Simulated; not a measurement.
**LaHg2: stress in a strained cell**

Aim: deform LaHg2 (equal xx and yy strain of -2 %) and compute stress, forces and field gradients with LAPW, PAW and all-electron datasets made for the crystal.

Method: DFT PBEsol, scalar-relativistic.

2 further runs of the same task are left out: 2 that didn't finish. Runs told in other sessions of the task aren't counted.

**1. Starting point**

Symmetry: P-3m1, No. 164, trigonal system. The conventional cell has a = 4.960 Å, b = 4.960 Å, c = 3.650 Å, α = 90.00°, β = 90.00°, γ = 120.00°. La (site symmetry -3m) is surrounded by 12 Hg at 3.30 to 3.50 Å and 2 La at 3.65 Å. Hg (site symmetry 3m) has 3 Hg at 2.89 Å and 3 La at 3.30 Å in its first shell of neighbours.

As a file:

```xyz
3
Lattice="4.9600 0.0000 0.0000 -2.4800 4.2955 0.0000 0.0000 0.0000 3.6500" Properties=species:S:1:pos:R:3 pbc="T T T"
La    0.0000    0.0000    0.0000
Hg    0.0000    2.8637    1.6425
Hg    2.4800    1.4318    2.0075
```

Atoms are numbered in the order of the input: La1, Hg2, Hg3.

**2. The deformed structure**

Space group P-3m1 before, P-3m1 after.

**3. Full-potential LAPW**

The input, input.yaml:

```yaml
crystal:
  lattice:
    - [4.8608016963, 0.0, 0.0]
    - [-2.4304008481, 4.2095777517, 0.0]
    - [0.0, 0.0, 3.65]
  atoms:
    - { symbol: La, position: [0.0, 0.0, 0.0] }
    - { symbol: Hg, position: [0.3333333333, 0.6666666667, 0.45] }
    - { symbol: Hg, position: [0.6666666667, 0.3333333333, 0.55] }
kpoints:
  mp_grid: { grid: [10, 10, 11] }
  band_path:
    path:
      - [0.0, 0.0, 0.0]
      - [0.5, 0.0, 0.0]
      - [0.3333333333, 0.3333333333, 0.0]
      - [0.0, 0.0, 0.0]
      - [0.0, 0.0, 0.5]
      - [0.5, 0.0, 0.5]
      - [0.3333333333, 0.3333333333, 0.5]
      - [0.0, 0.0, 0.5]
      - [0.5, 0.0, 0.5]
    npoints: 5
scf:
  occupations: { method: fermi_dirac, width: 0.03 }
hamiltonian:
  xc: pbesol
  pseudopotentials: { kind: all_electron, lapw: { basis_error: 0.0005 } }
output:
  forces: true
  stress: true
  eigenvalues: true
```

The run is started by

```sh
$ dft run input.yaml --threads 1 --pin off --max-ram 4096MiB --backend cpu --events-out ev --progress --plain --runs-dir out
```

Log (excerpt; [...] marks lines left out):

```text
LAPW: plane waves up to 8.559 Å⁻¹, error target 5.0e-4 eV per atom; small_component_spin mean_spin; La in spheres of 1.415 Å, 29 of its electrons in bands, Dirac shells []; Hg in spheres of 1.415 Å, 44 of its electrons in bands, Dirac shells []
[...]
Pseudopotentials: kind: all_electron
Pseudopotential: La, LAPW, valence charge 29, Koelling and Harmon's equation, gaussian nucleus
Pseudopotential: Hg, LAPW, valence charge 44, Koelling and Harmon's equation, gaussian nucleus
Functional definition: PBEsol
[...]
Crystal: 3 atoms, lattice volume = 74.686 Å³
Basis set: ecut = 279.1366214251467 eV, 777 PW (Γ), exchange–correlation at level 2
Bands: 71, of which v1, the nominal top of the filled ones, is band 59 counted from 1 (58 counted from 0)
Symmetry: 12 space group operations
Space group: P-3m1 (ITA 164), of the structure as read, at distance tolerance 4.2e-5 Å
k-points: 124 of 1100
[...]
SCF iter   1: F=—  HF=-1298391.122513 eV  |F-HF|=—  |Δ(HF+E_count)|=         —  Δρ=3.27e-2  dr2=2.25e0  ethr=1.92e-3  ⟨swp⟩=2.0  Hψ=54185  notcnv=0
[...]
the basis was enlarged: its passes take 139.7 KiB over the memory plan, 1 of 1 planned eigensolver slots
[...]
SCF iter   9: F=-1298389.940464 eV  HF=-1298389.940464 eV  |F-HF|=2.03e-8  |Δ(HF+E_count)|=   1.65e-8  Δρ=1.13e-5  dr2=6.52e-8  ethr=6.35e-10  ⟨swp⟩=2.5  Hψ=25968  notcnv=0
[...]
NSCF: frozen V_eff on 41 k-points
SCF converged after 9 iterations
Free energy (F): -1298389.940464 eV
[...]
E sigma→0 (E₀):  -1298389.936827 eV
Entropy (-TS):   -0.007274 eV (-2.425 meV/atom)
Fermi energy:    18.815282 eV
[...]
--- Forces (eV/Å), atoms counted from 1 ---
  atom   1  La     0.00000000     0.00000000    -0.00000000
  atom   2  Hg     0.00000000     0.00000000     0.30762705
  atom   3  Hg    -0.00000000     0.00000000    -0.30762705
[...]
--- Stress (GPa, compression-positive) ---
        3.871001       0.000000      -0.000000
        0.000000       3.871001      -0.000000
       -0.000000      -0.000000       0.159321
  P = ⅓ Tr σ = 2.6338 GPa (26.338 kbar)
--- Band table (eV; the first three rows and the last of 124) ---
[...]
```

It took 5.5 min on 1 thread of Arm Neoverse N1, shared host; peak memory 1.3 GiB.

This run gives: pressure 2.63 GPa; no gap; largest force 0.308 eV/Å.

**4. Frozen-core PAW**

The input, input.yaml:

```yaml
crystal:
  lattice:
    - [4.8608016963, 0.0, 0.0]
    - [-2.4304008481, 4.2095777517, 0.0]
    - [0.0, 0.0, 3.65]
  atoms:
    - { symbol: La, position: [0.0, 0.0, 0.0] }
    - { symbol: Hg, position: [0.3333333333, 0.6666666667, 0.45] }
    - { symbol: Hg, position: [0.6666666667, 0.3333333333, 0.55] }
kpoints:
  mp_grid: { grid: [10, 10, 11] }
scf:
  occupations: { method: fermi_dirac, width: 0.03 }
hamiltonian:
  xc: pbesol
  pseudopotentials: { kind: paw }
output:
  forces: true
  stress: true
  eigenvalues: true
  efg: { contact_densities: true }
```

The run is started by

```sh
$ dft run input.yaml --threads 1 --pin off --max-ram 4096MiB --backend cpu --events-out ev --progress --plain --runs-dir out
```

Log (excerpt; [...] marks lines left out):

```text
La, Hg: output.efg is read without spin–orbit coupling, which moves field gradients at and beside such atoms by some per cent and up to a factor of two; PAW files take it under magnetization.noncollinear and magnetization.spin_orbit
[...]
Pseudopotentials: kind: paw
Pseudopotential: La, paw, valence charge 11, recommended cutoff 420 eV (normal)
Pseudopotential: Hg, paw, valence charge 20, recommended cutoff 420 eV (normal)
[... 1 set-up line as earlier in the session ...]
[...]
Crystal: 3 atoms, lattice volume = 74.686 Å³
Basis set: ecut = 420 eV, 1483 PW (Γ), exchange–correlation on 72×72×50 points (8 copies of the dense FFT grid, shifted against one another)
Bands: 31, of which v1, the nominal top of the filled ones, is band 26 counted from 1 (25 counted from 0)
[... 2 set-up lines as earlier in the session ...]
k-points: 124 of 1100
[...]
  atom   1  La    -0.00000000    -0.00000000    -0.00000000
  atom   2  Hg     0.00000000    -0.00000000     0.30780720
  atom   3  Hg     0.00000000     0.00000000    -0.30780720
[...]
--- Stress (GPa, compression-positive) ---
        3.852091       0.000000       0.000000
        0.000000       3.852091      -0.000000
        0.000000      -0.000000       0.143307
  P = ⅓ Tr σ = 2.6158 GPa (26.158 kbar)
--- PAW observables at the nuclei: V_zz in 10²¹ V/m², potentials from the cell's mean, atoms counted from 1 ---
  atom   1  La V_zz =    +8.211606   η = 0.0000   by run symmetry: allowed
            electrostatic potential = -9880.993079 V   contact ρ = 2244031.629081 e/Å³
  atom   2  Hg V_zz =   +26.943582   η = 0.0000   by run symmetry: allowed
            electrostatic potential = -16796.101727 V   contact ρ = 14111828.339047 e/Å³
  atom   3  Hg V_zz =   +26.943582   η = 0.0000   by run symmetry: allowed
            electrostatic potential = -16796.101727 V   contact ρ = 14111828.339047 e/Å³
--- Band table (eV; the first three rows and the last of 124) ---
[...]
```

Run time: 29 s. Hardware: 1 thread of Arm Neoverse N1, shared host; peak memory 0.56 GiB.

Read from it: pressure 2.62 GPa; no gap; largest force 0.308 eV/Å; Vzz La1 8.21 (η = 0.00), Hg2 26.94 (η = 0.00) (10²¹ V/m²).

**5. All-electron PAW on datasets made for the crystal**

Changes to input.yaml since step 4:

```diff
@@ -15,3 +15,3 @@
   xc: pbesol
-  pseudopotentials: { kind: paw }
+  pseudopotentials: { kind: all_electron, datasets: crystal }
 output:
```

The run is started by

```sh
$ dft run input.yaml --threads 1 --pin off --max-ram 4096MiB --backend cpu --events-out ev --progress --plain --runs-dir out
```

Log (excerpt; [...] marks lines left out):

```text
[...]
band count auto-derived: 30 (N_el = 35.0; filled up to band 18; 22 by the electrons, moments and atoms)
La, Hg: output.efg is read without spin–orbit coupling, which moves field gradients at and beside such atoms by some per cent and up to a factor of two; PAW files take it under magnetization.noncollinear and magnetization.spin_orbit
[...]
[... 1 set-up line as earlier in the session ...]
Pseudopotential: La, paw, valence charge 11, recommended cutoff 260 eV (normal), Koelling and Harmon's equation, gaussian nucleus
Pseudopotential: Hg, paw, valence charge 12, recommended cutoff 260 eV (normal), Koelling and Harmon's equation, gaussian nucleus
[... 1 set-up line as earlier in the session ...]
[...]
Crystal: 3 atoms, lattice volume = 74.686 Å³
Basis set: ecut = 260 eV, 705 PW (Γ), exchange–correlation on 54×54×40 points (8 copies of the dense FFT grid, shifted against one another)
[...]
  atom   2  Hg     0.00000000     0.00000000     0.30720740
  atom   3  Hg    -0.00000000    -0.00000000    -0.30720740
[...]
--- Stress (GPa, compression-positive) ---
        3.876363       0.000000       0.000000
        0.000000       3.876363      -0.000000
        0.000000      -0.000000       0.160955
  P = ⅓ Tr σ = 2.6379 GPa (26.379 kbar)
--- PAW observables at the nuclei: V_zz in 10²¹ V/m², potentials from the cell's mean, atoms counted from 1 ---
  atom   1  La V_zz =    +8.229871   η = 0.0000   by run symmetry: allowed
            electrostatic potential = -9878.801138 V   contact ρ = 2243580.100530 e/Å³
  atom   2  Hg V_zz =   +26.731332   η = 0.0000   by run symmetry: allowed
            electrostatic potential = -16793.030045 V   contact ρ = 14102854.479059 e/Å³
  atom   3  Hg V_zz =   +26.731332   η = 0.0000   by run symmetry: allowed
            electrostatic potential = -16793.030045 V   contact ρ = 14102854.479059 e/Å³
--- Band table (eV; the first three rows and the last of 124) ---
[... band rows left out ...]
[...]
```

It took 66 s on 1 thread of Arm Neoverse N1, shared host; peak memory 0.93 GiB.

Result: pressure 2.64 GPa; no gap; largest force 0.307 eV/Å; Vzz La1 8.23 (η = 0.00), Hg2 26.73 (η = 0.00) (10²¹ V/m²).

**6. Side by side**

Stress (GPa, compression positive):

```csv
method,xx,yy,zz,yz,xz,xy
LAPW,3.87,3.87,0.16,0.00,0.00,0.00
PAW,3.85,3.85,0.14,0.00,0.00,0.00
crystal datasets,3.88,3.88,0.16,0.00,0.00,0.00
```

Forces (eV/Å):

```csv
atom,LAPW x,LAPW y,LAPW z,PAW x,PAW y,PAW z,crystal datasets x,crystal datasets y,crystal datasets z
La1,0.000,0.000,0.000,0.000,0.000,0.000,0.000,0.000,0.000
Hg2,0.000,0.000,0.308,0.000,0.000,0.308,0.000,0.000,0.307
Hg3,0.000,0.000,-0.308,0.000,0.000,-0.308,0.000,0.000,-0.307
```

| method | pressure (GPa) | largest force (eV/Å) | Vzz La1 (10²¹ V/m²) | Vzz Hg2 (10²¹ V/m²) | SCF cycles, by the record's count |
| --- | --- | --- | --- | --- | --- |
| LAPW | 2.63 | 0.308 | – | – | 9 |
| PAW | 2.62 | 0.308 | 8.21 | 26.94 | 6 |
| crystal datasets | 2.64 | 0.307 | 8.23 | 26.73 | 9 |

**7. What came out**

| quantity | value |
| --- | --- |
| pressure | LAPW 2.63, PAW 2.62, crystal datasets 2.64 GPa |
| largest shear or deviatoric stress (LAPW) | 2.47 GPa |

The largest part of the stress beyond the pressure is 2.47 GPa in size, in the zz component; the atoms are carried along and not relaxed. No run of the undeformed cell stands beside it, so pressure and stress hold what the given cell had before the change, as far as its symmetry allows. PAW: stress within 0.02 GPa of LAPW, forces within 1 meV/Å. Crystal datasets: stress within 0.01 GPa of LAPW, forces within 1 meV/Å. Spin-orbit coupling is left out, though the cell holds Hg; in elements this heavy it can shift bands and gaps by tenths of an eV.
